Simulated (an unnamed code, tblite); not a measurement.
# Rb$_{2}$PdC$_{2}$ with GFN1-xTB from a Python script

These are simulated results from tblite 0.8.0, not measurements. The cell began as a database structure and was relaxed with r2SCAN in plane waves (unnamed code). It may be hypothetical. All runs are without spin polarisation.

The symmetry is P-3m1 (No. 164, trigonal); conventional cell a = 5.382 Å, c = 5.274 Å, 26.46 Å³ an atom. Rb is surrounded by 6 C at 3.15–3.58 Å; Pd is surrounded by 2 C at 2.01 Å; C is surrounded by 1 C at 1.26 Å and 1 Pd at 2.01 Å and 6 Rb at 3.15–3.58 Å.

tblite solves periodic systems at the zone centre alone, so the script builds a cluster of 2×2×2 conventional cells (40 atoms), which folds in a coarse mesh of k points.

Input script:

```python
import json
from ase import Atoms
from ase.build import make_supercell
from ase.units import Bohr, GPa, Hartree
from tblite.interface import Calculator

atoms = Atoms(['Rb', 'Rb', 'Pd', 'C', 'C'],
              cell=[[5.38195263, 0.0, 0.0], [-2.69097631, 4.6609077, 0.0], [0.0, 0.0, 5.27397973]],
              scaled_positions=[[0.333333333, 0.666666667, 0.283058171], [0.666666667, 0.333333333, 0.716941829], [0.0, 0.0, 0.0], [0.0, 0.0, 0.619611119], [0.0, 0.0, 0.380388881]],
              pbc=True)
cluster = make_supercell(atoms, [[2, 0, 0], [0, 2, 0], [0, 0, 2]])
calc = Calculator('GFN1-xTB', cluster.numbers, cluster.positions / Bohr, lattice=cluster.cell[:] / Bohr, periodic=cluster.pbc)
calc.set('temperature', 0.02 / Hartree)
calc.set('max-iter', 150)
res = calc.singlepoint()
levels = res.get('orbital-energies') * Hartree
nv = round(res.get('orbital-occupations').sum() / 2)
cells = len(cluster) // len(atoms)
out = {'energy_per_cell': res.get('energy') * Hartree / cells, 'homo': levels[nv - 1], 'lumo': levels[nv],
       'stress': (-res.get('virial') * Hartree / cluster.get_volume() / GPa).tolist(), 'charges': res.get('charges')[:len(atoms)].tolist(), 'electrons': 2 * nv / cells}
json.dump(out, open('results.json', 'w'))
for key, value in out.items():
    print(key, value)
```

Command: `python run.py`.

The log:

```
------------------------------------------------------------
  cycle        total energy    energy error   density error
------------------------------------------------------------
      1     -72.79183695589  -7.3416756E+01   9.6340788E-01
      2     -11.13312744289   6.1658710E+01   6.5458631E-01
      3      4113.415891679   4.1245490E+03   2.9419167E+00
      4     -25.95694044400  -4.1393728E+03   3.1242550E-01
      5     -35.35092918061  -9.3939887E+00   2.7849718E-01
      6     -41.93530555138  -6.5843764E+00   2.5518372E-01
      7      327.0199540663   3.6895526E+02   8.9259939E-01
      8      804.2204001583   4.7720045E+02   1.2916483E+00
      9      810.7428709658   6.5224708E+00   1.3001385E+00
     10      537.7477730440  -2.7299510E+02   1.0717807E+00
     11     -60.87757167580  -5.9862534E+02   1.6475739E-01
     12     -17.57605507486   4.3301517E+01   3.3659650E-01
     13     -30.14029599727  -1.2564241E+01   2.9538467E-01
     14     -74.62581015725  -4.4485514E+01   7.2611182E-02
     15     -70.00810471536   4.6177054E+00   1.2126220E-01
     16     -74.20856340085  -4.2004587E+00   7.8724374E-02
     17     -69.97425642694   4.2343070E+00   1.2052057E-01
     18     -73.07460125626  -3.1003448E+00   8.9860246E-02
     19     -73.21705970624  -1.4245845E-01   8.2734430E-02
     20     -70.91885030657   2.2982094E+00   9.7026139E-02
     21     -74.44825900874  -3.5294087E+00   5.0884140E-02
     22     -75.46674518035  -1.0184862E+00   1.8390298E-02
     23     -75.42756039575   3.9184785E-02   1.5017287E-02
     24     -75.29686279477   1.3069760E-01   1.9821479E-02
     25     -75.50069503396  -2.0383224E-01   6.3525924E-03
     26     -75.16979915823   3.3089588E-01   2.4647927E-02
     27     -75.50637014418  -3.3657099E-01   5.1148810E-03
     28     -75.18758487864   3.1878527E-01   2.3961583E-02
     29     -75.49568974320  -3.0810486E-01   6.4343643E-03
     30     -75.26214170821   2.3354803E-01   2.1049187E-02
     31     -75.46447318417  -2.0233148E-01   9.6306701E-03
     32     -75.32692315521   1.3755003E-01   1.8140495E-02
     33     -75.42968047942  -1.0275732E-01   1.2276268E-02
     34     -75.36418490791   6.5495572E-02   1.6210649E-02
     35     -75.40809251738  -4.3907609E-02   1.3643081E-02
     36     -75.38183381486   2.6258703E-02   1.5179405E-02
     37     -75.40760927504  -2.5775460E-02   1.3595823E-02
     38     -75.39928491392   8.3243611E-03   1.4048748E-02
     39     -75.48777155880  -8.8486645E-02   6.1328545E-03
     40     -75.48809782060  -3.2626180E-04   5.9132075E-03
     41     -75.50558480383  -1.7486983E-02   2.1958939E-03
     42     -75.50643269553  -8.4789169E-04   1.7781767E-03
     43     -75.50596613314   4.6656239E-04   1.5490718E-03
     44     -75.50643578362  -4.6965049E-04   5.2248986E-04
     45     -75.50643955331  -3.7696904E-06   1.0838979E-04
     46     -75.50644319891  -3.6455983E-06   3.8801379E-05
     47     -75.50644345445  -2.5553689E-07   3.4227354E-05
     48     -75.50644343809   1.6359209E-08   3.2071450E-05
     49     -75.50644358570  -1.4761405E-07   2.5873830E-05
     50     -75.50644369800  -1.1229415E-07   1.6388613E-05
------------------------------------------------------------

energy_per_cell -256.8293733491668
homo 35.32046355849457
lumo 37.630453331172205
stress [[-1.7683554938237018, -0.015021934381097906, 0.00019049996868094615], [-0.015021934381097992, -1.7857000128471507, 0.0005558492852158101], [0.00019049996868084434, 0.0005558492852157683, 0.5081316285408399]]
charges [0.5359356087284757, 0.5371808866239585, -0.3978640820403334, -0.3369639296600535, -0.3368493173671674]
electrons 20.0
```

The cycle table is in hartree for the whole cluster, and the lines after it are in eV (the energy for one cell). The printed stress is in GPa and positive in compression, and the pressure is its mean diagonal.

GFN1-xTB gives a gap of 2.31 eV. On the same cell, plane-wave PBE (unnamed code, 6×6×6 k points and the special points) gives a gap of 1.58 eV and r2SCAN a gap of 1.74 eV; on shared hosts these took about 8.2 and 21 core-seconds on the 5-atom cell. Semilocal gaps usually lie below measured ones. xTB was fitted to molecules, so gaps, charges and pressures of solids can be far off, and the gap also depends on the size of the cluster.

The same script was run on cells scaled at fixed shape and fractional coordinates:

| volume (Å³/atom) | energy (meV/atom) | pressure (GPa, positive in compression) | gap (eV) |
| --- | --- | --- | --- |
| 23.28 | 53.3 | 7.52 | 2.40 |
| 24.87 | 5.8 | 2.41 | 2.35 |
| 26.46 | 0.0 | -1.02 | 2.31 |
| 28.05 | 18.8 | -3.38 | 2.26 |
| 29.63 | 60.7 | -4.98 | 2.22 |

The pressure crosses zero near 26.0 Å³/atom, but the curve is too rough for a fit.

xTB was fitted mostly to molecules, and a small cluster samples few k points, so gaps, pressures and kinks along a curve can be far from a solid's.

The runs are scalar-relativistic, without spin-orbit coupling.
